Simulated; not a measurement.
# TiO2: response to strain

Aim: deform TiO2 (equal xy, yz and zx engineering shear strains of -3 %) and compute stress, forces and field gradients with LAPW, PAW and all-electron datasets made for the crystal.

Program: an electronic-structure code. Level of theory: DFT LDA, scalar-relativistic. These are calculated values, not measurements.

## (1) The starting structure

It takes space group P4_2/mnm (No. 136, tetragonal). Conventional cell: a = 4.594 Å, b = 4.594 Å, c = 2.959 Å, α = 90.00°, β = 90.00°, γ = 90.00°. Around Ti (site symmetry mmm) lie 6 O at 1.94 to 1.99 Å. O (site symmetry m2m) has 3 Ti at 1.94 to 1.99 Å as nearest neighbours.

As a file:

```xyz
6
Lattice="4.5940 0.0000 0.0000 0.0000 4.5940 0.0000 0.0000 0.0000 2.9590" Properties=species:S:1:pos:R:3 pbc="T T T"
Ti    0.0000    0.0000    0.0000
Ti    2.2970    2.2970    1.4795
O     1.4058    1.4058    0.0000
O     0.8912    3.7028    1.4795
O     3.1882    3.1882    0.0000
O     3.7028    0.8912    1.4795
```

Atoms are numbered in the order of the input: Ti1, Ti2, O3, O4, O5, O6.

## (2) The deformed structure

Space group P4_2/mnm before, C2/m after.

## (3) Full-potential LAPW

The input, input.yaml:

```yaml
crystal:
  lattice:
    - [4.594, -0.06891, -0.06891]
    - [-0.06891, 4.594, -0.06891]
    - [-0.044385, -0.044385, 2.959]
  atoms:
    - { symbol: Ti, position: [0.0, 0.0, 0.0] }
    - { symbol: Ti, position: [0.5, 0.5, 0.5] }
    - { symbol: O, position: [0.306, 0.306, 0.0] }
    - { symbol: O, position: [0.194, 0.806, 0.5] }
    - { symbol: O, position: [0.694, 0.694, 0.0] }
    - { symbol: O, position: [0.806, 0.194, 0.5] }
kpoints:
  mp_grid: { grid: [7, 7, 10] }
  band_path:
    path:
      - [0.0, 0.0, 0.0]
      - [0.0, 0.0, 0.5]
      - [-0.4912571888, 0.4912571888, 0.5]
      - [-0.5087428112, -0.4912571888, 0.5]
      - [-0.5, -0.5, 0.5]
      - [0.0, 0.0, 0.0]
      - [-0.5, 0.5, 0.0]
      - [-0.5, 0.0, 0.5]
      - [0.0, 0.0, 0.0]
    npoints: 5
scf:
  occupations: { method: fermi_dirac, width: 0.05 }
hamiltonian:
  xc: lda
  pseudopotentials: { kind: all_electron, lapw: { basis_error: 0.0005 } }
output:
  forces: true
  stress: true
  eigenvalues: true
```

Run with:

```console
> dft run input.yaml --threads 2 --pin off --max-ram 8192MiB --backend cpu --events-out ev --progress --plain --runs-dir out
```

Log, shortened:

```text
LAPW: plane waves up to 11.083 Å⁻¹, error target 5.0e-4 eV per atom; small_component_spin mean_spin; O in spheres of 0.882 Å, 8 of its electrons in bands, Dirac shells []; Ti in spheres of 1.009 Å, 20 of its electrons in bands, Dirac shells []
[...]
Pseudopotentials: kind: all_electron
Pseudopotential: Ti, LAPW, valence charge 20, Koelling and Harmon's equation, gaussian nucleus
Pseudopotential: O, LAPW, valence charge 8, Koelling and Harmon's equation, gaussian nucleus
Functional definition: SPW92
[...]
Crystal: 6 atoms, lattice volume = 62.407 Å³
Basis set: ecut = 468.0152729466576 eV, 1431 PW (Γ), exchange–correlation at level 2
Bands: 44, of which v1, the nominal top of the filled ones, is band 36 counted from 1 (35 counted from 0)
Symmetry: 4 space group operations
Space group: C2/m (ITA 12), of the structure as read, at distance tolerance 4.0e-5 Å
k-points: 144 of 490
[...]
SCF iter   1: F=—  HF=-54531.082422 eV  |F-HF|=—  |Δ(HF+E_count)|=         —  Δρ=1.74e-1  dr2=2.02e1  ethr=2.80e-2  ⟨swp⟩=2.0  Hψ=41351  notcnv=0
[...]
the basis was enlarged: its passes take 355.8 KiB over the memory plan, 2 of 2 planned eigensolver slots
[...]
SCF iter  13: F=-54521.750952 eV  HF=-54521.750952 eV  |F-HF|=1.65e-8  |Δ(HF+E_count)|=   3.07e-8  Δρ=5.82e-6  dr2=1.81e-8  ethr=2.85e-10  ⟨swp⟩=2.0  Hψ=19440  notcnv=0
[...]
NSCF: frozen V_eff on 41 k-points
SCF converged after 13 iterations
Free energy (F): -54521.750952 eV
[...]
E sigma→0 (E₀):  -54521.750952 eV
Fermi energy:    9.913893 eV
[...]
--- Forces (eV/Å), atoms counted from 1 ---
  atom   1  Ti     0.00000000     0.00000000     0.00000000
  atom   2  Ti     0.00000000    -0.00000000    -0.00000000
  atom   3  O     -0.08964328    -0.08964328    -0.34663296
  atom   4  O      0.07542205    -0.07542205    -0.00000000
  atom   5  O      0.08964328     0.08964328     0.34663296
  atom   6  O     -0.07542205     0.07542205     0.00000000
[...]
--- Stress (GPa, compression-positive) ---
       -6.009654       6.776305       4.527705
        6.776305      -6.009654       4.527705
        4.527705       4.527705      -9.046216
  P = ⅓ Tr σ = -7.0218 GPa (-70.218 kbar)
--- Band table (eV; the first three rows and the last of 144) ---
[...]
```

Wall time 94 s (2 threads of Intel Xeon 6975P-C (Granite Rapids), shared host); peak memory 1.6 GiB.

In short: pressure -7.02 GPa; gap 1.81 eV, indirect from Γ to L2; largest force 0.369 eV/Å.

## (4) PAW with frozen cores

The input, input.yaml:

```yaml
crystal:
  lattice:
    - [4.594, -0.06891, -0.06891]
    - [-0.06891, 4.594, -0.06891]
    - [-0.044385, -0.044385, 2.959]
  atoms:
    - { symbol: Ti, position: [0.0, 0.0, 0.0] }
    - { symbol: Ti, position: [0.5, 0.5, 0.5] }
    - { symbol: O, position: [0.306, 0.306, 0.0] }
    - { symbol: O, position: [0.194, 0.806, 0.5] }
    - { symbol: O, position: [0.694, 0.694, 0.0] }
    - { symbol: O, position: [0.806, 0.194, 0.5] }
kpoints:
  mp_grid: { grid: [7, 7, 10] }
scf:
  occupations: { method: fermi_dirac, width: 0.05 }
hamiltonian:
  xc: lda
  pseudopotentials: { kind: paw }
output:
  forces: true
  stress: true
  eigenvalues: true
  efg: { contact_densities: true }
```

Run with:

```console
> dft run input.yaml --threads 2 --pin off --max-ram 8192MiB --backend cpu --events-out ev --progress --plain --runs-dir out
```

Log:

```text
Engine: dft
Pseudopotentials: kind: paw
Pseudopotential: Ti, paw, valence charge 12, recommended cutoff 420 eV (normal)
Pseudopotential: O, paw, valence charge 6, recommended cutoff 420 eV (normal)
[... 1 set-up line as earlier in the session ...]
  exchange = slater_x
  correlation = pw_c
Crystal: 6 atoms, lattice volume = 62.407 Å³
Basis set: ecut = 420 eV, 1203 PW (Γ)
Bands: 30, of which v1, the nominal top of the filled ones, is band 24 counted from 1 (23 counted from 0)
[... 2 set-up lines as earlier in the session ...]
k-points: 144 of 490
Non-local potential: Ti, projectors of the file, l = 0: 3, l = 1: 2, l = 2: 3, l = 3: 1
Non-local potential: O, projectors of the file, l = 0: 2, l = 1: 2, l = 2: 1
PAW form: soft (Blöchl's): semilocal exchange-correlation on the pseudo side does not see the compensation charge
PAW frozen core: Ti, regenerated for the run's functional, and the local potential with it (the file was generated under x = pbe(κ = 0.804, μ = 0.2195149727645171), c = pbe(β = 0.06672455060314922))
PAW frozen core: O, regenerated for the run's functional, and the local potential with it (the file was generated under x = pbe(κ = 0.804, μ = 0.2195149727645171), c = pbe(β = 0.06672455060314922))
PAW one-centre angular grid: Ti, 590 points (default); XC on 64 Gauss nodes
PAW one-centre angular grid: O, 110 points (default); XC on 64 Gauss nodes
Initial density: superposition of atomic densities (neutral atoms: chi_scale 0, normalization atom), corrected by the library's trained network
Initial wavefunctions: pseudopotential atomic-orbital guess
Functional: x = slater, c = lda
SCF iter   1: F=—  HF=-7130.313309 eV  |F-HF|=—  |Δ(HF+E_count)|=         —  Δρ=2.32e-2  dr2=3.20e-1  ethr=1.77e-3  ⟨swp⟩=5.1  Hψ=17306  notcnv=0
preconditioner: auto → Resta (q_TF=auto, 2.612 Å⁻¹)  ε∞=9.4  [insulator: Δε(μ)=1.607 eV  Ē_g=9.186 eV  σ=0.050 eV  W_gap=1.00  n_scr=18 (ndim 8)  ℏωp=26.6 eV  f_vac=0.018  D(μ)=0.00/eV (n_scr^D=0)  ε∞_Penn≈9.4]
SCF iter   2: F=—  HF=-7130.264741 eV  |F-HF|=—  |Δ(HF+E_count)|=   4.86e-2  Δρ=1.26e-2  dr2=7.80e-2  ethr=6.66e-4  ⟨swp⟩=2.1  Hψ=7729  notcnv=0  defer=137
SCF iter   3: F=—  HF=-7130.250578 eV  |F-HF|=—  |Δ(HF+E_count)|=   1.42e-2  Δρ=3.79e-3  dr2=6.22e-3  ethr=1.63e-4  ⟨swp⟩=2.0  Hψ=6632  notcnv=0  defer=137
SCF iter   4: F=—  HF=-7130.248892 eV  |F-HF|=—  |Δ(HF+E_count)|=   1.69e-3  Δρ=7.99e-4  dr2=3.14e-4  ethr=1.30e-5  ⟨swp⟩=2.0  Hψ=7914  notcnv=0  defer=137
SCF iter   5: F=—  HF=-7130.248863 eV  |F-HF|=—  |Δ(HF+E_count)|=   2.91e-5  Δρ=2.44e-4  dr2=3.45e-5  ethr=6.53e-7  ⟨swp⟩=2.0  Hψ=5813  notcnv=0  defer=137
SCF iter   6: F=—  HF=-7130.248858 eV  |F-HF|=—  |Δ(HF+E_count)|=   5.30e-6  Δρ=1.20e-4  dr2=9.02e-6  ethr=7.18e-8  ⟨swp⟩=2.0  Hψ=6435  notcnv=0  defer=137
SCF iter   7: F=—  HF=-7130.248857 eV  |F-HF|=—  |Δ(HF+E_count)|=   6.39e-7  Δρ=4.13e-5  dr2=1.08e-6  ethr=1.88e-8  ⟨swp⟩=2.0  Hψ=5813  notcnv=0  defer=137
SCF iter   8: F=—  HF=-7130.248857 eV  |F-HF|=—  |Δ(HF+E_count)|=   1.11e-7  Δρ=1.54e-5  dr2=1.42e-7  ethr=2.24e-9  ⟨swp⟩=2.2  Hψ=6150  notcnv=0  defer=137
SCF iter   9: F=-7130.248857 eV  HF=-7130.248857 eV  |F-HF|=8.24e-9  |Δ(HF+E_count)|=   1.83e-8  Δρ=4.83e-6  dr2=1.94e-8  ethr=2.08e-10  ⟨swp⟩=7.7  Hψ=16718  notcnv=0
SCF 1 converged in 9 iterations: F = -7130.248857 eV  dr2 = 1.94e-8
SCF converged after 9 iterations
Free energy (F): -7130.248857 eV
Harris-Foulkes:  -7130.248857 eV  (|F-HF|=8.24e-9)
Internal energy: -7130.248857 eV  (E = F + TS)
E sigma→0 (E₀):  -7130.248857 eV
Fermi energy:    9.638988 eV
--- Per-component energies (eV) ---
  E_band       = -400.928910
  E_kinetic    = 1240.459324
  E_local      = -3095.682256  (includes V_loc(G=0)·N_el)
  E_nonlocal   = 211.714674
  E_hartree    = 1171.046862
  E_xc         = -485.019851
  E_vxc        = -618.422020  (∫ρ·V_xc dr)
  E_paw        = -2580.551423  (= ΣΔE_a)
  E_vpaw       = -481.106626  (= ΣTr[D̂ρ^β])
  E_aug_tail   = 0.010350  (compensation charges beyond the density's cutoff)
  E_ewald      = -3593.266124
  E_core_change = 1.039587  (= ΣΔE_core)
  E_smearing   = -0.000000  (= −TS)
  E_closure    = 0.000000  (closes the sum)
  Σ components = -7130.248857   (vs F -7130.248857, Δ=0.00e0)
--- Forces (eV/Å), atoms counted from 1 ---
  atom   1  Ti    -0.00000000     0.00000000    -0.00000000
  atom   2  Ti     0.00000000     0.00000000     0.00000000
  atom   3  O     -0.08484444    -0.08484444    -0.34081614
  atom   4  O      0.07170366    -0.07170366    -0.00000000
  atom   5  O      0.08484444     0.08484444     0.34081614
  atom   6  O     -0.07170366     0.07170366     0.00000000
  max |Σ_I F_I| component: 1.39e-17 eV/Å
--- Stress (GPa, compression-positive) ---
       -6.197451       6.757156       4.513511
        6.757156      -6.197451       4.513511
        4.513511       4.513511      -9.336407
  P = ⅓ Tr σ = -7.2438 GPa (-72.438 kbar)
--- PAW observables at the nuclei: V_zz in 10²¹ V/m², potentials from the cell's mean, atoms counted from 1 ---
  atom   1  Ti V_zz =    -1.681569   η = 0.1422   by run symmetry: allowed
            electrostatic potential = -2526.943942 V   contact ρ = 56426.378329 e/Å³
  atom   2  Ti V_zz =    -6.212996   η = 0.1635   by run symmetry: allowed
            electrostatic potential = -2526.839016 V   contact ρ = 56426.195097 e/Å³
  atom   3  O  V_zz =    +2.099096   η = 0.4314   by run symmetry: allowed
            electrostatic potential = -624.199846 V   contact ρ = 2125.258341 e/Å³
  atom   4  O  V_zz =    +2.530093   η = 0.8054   by run symmetry: allowed
            electrostatic potential = -624.294577 V   contact ρ = 2125.273219 e/Å³
  atom   5  O  V_zz =    +2.099096   η = 0.4314   by run symmetry: allowed
            electrostatic potential = -624.199846 V   contact ρ = 2125.258341 e/Å³
  atom   6  O  V_zz =    +2.530093   η = 0.8054   by run symmetry: allowed
            electrostatic potential = -624.294577 V   contact ρ = 2125.273219 e/Å³
--- Band table (eV; the first three rows and the last of 144) ---
  k-point 0: bands = ["-47.5145", "-47.4102", "-24.1817", "-24.0646", "-23.9583", "-23.9368", "-23.9260", "-23.8291", "-9.2103", "-7.9385", "-7.2444", "-7.0753", "2.8384", "3.4348", "3.7399", "4.6471", "5.1179", "6.0682", "6.2934", "6.7730", "8.0467", "8.2822", "8.4210", "8.7440", "10.5992", "10.9018", "11.1303", "11.2158", "11.2664", "13.1725"]
  k-point 1: bands = ["-47.5102", "-47.4063", "-24.1698", "-24.0553", "-24.0055", "-23.9357", "-23.9218", "-23.8750", "-9.0992", "-7.8753", "-7.3012", "-7.1250", "2.9837", "3.5528", "3.8570", "4.5634", "4.9545", "6.3075", "6.4453", "6.5036", "7.6239", "8.0781", "8.1947", "8.7074", "10.8637", "11.0126", "11.0702", "11.3414", "11.3904", "13.2690"]
  k-point 2: bands = ["-47.4990", "-47.3959", "-24.1563", "-24.1085", "-24.0313", "-23.9936", "-23.9334", "-23.9104", "-8.7960", "-7.7244", "-7.4438", "-7.2547", "3.3784", "3.8673", "4.2023", "4.4670", "4.7631", "5.7600", "6.6884", "6.7315", "6.8930", "7.5840", "7.6483", "8.5076", "10.9470", "11.2060", "11.3481", "11.6775", "11.7045", "13.0286"]
  k-point 143: bands = ["-47.4693", "-47.3684", "-24.4485", "-24.2925", "-24.0185", "-23.9718", "-23.9509", "-23.8778", "-7.9446", "-7.7504", "-7.6544", "-7.3026", "3.8306", "3.9799", "4.1199", "4.2794", "5.2340", "5.2793", "6.0134", "6.1201", "7.2292", "7.6155", "7.9935", "8.1155", "11.0074", "11.4322", "11.8338", "11.9664", "12.0281", "12.1632"]
```

Wall time 4.8 s (2 threads of Intel Xeon 6975P-C (Granite Rapids), shared host); peak memory 0.56 GiB.

Read from it: pressure -7.24 GPa; gap on the k mesh 1.86 eV; largest force 0.361 eV/Å; Vzz Ti1 -1.68 (η = 0.14), Ti2 -6.21 (η = 0.16), O3 2.10 (η = 0.43), O4 2.53 (η = 0.81) (10²¹ V/m²).

(Continued in part 2 of 2.)
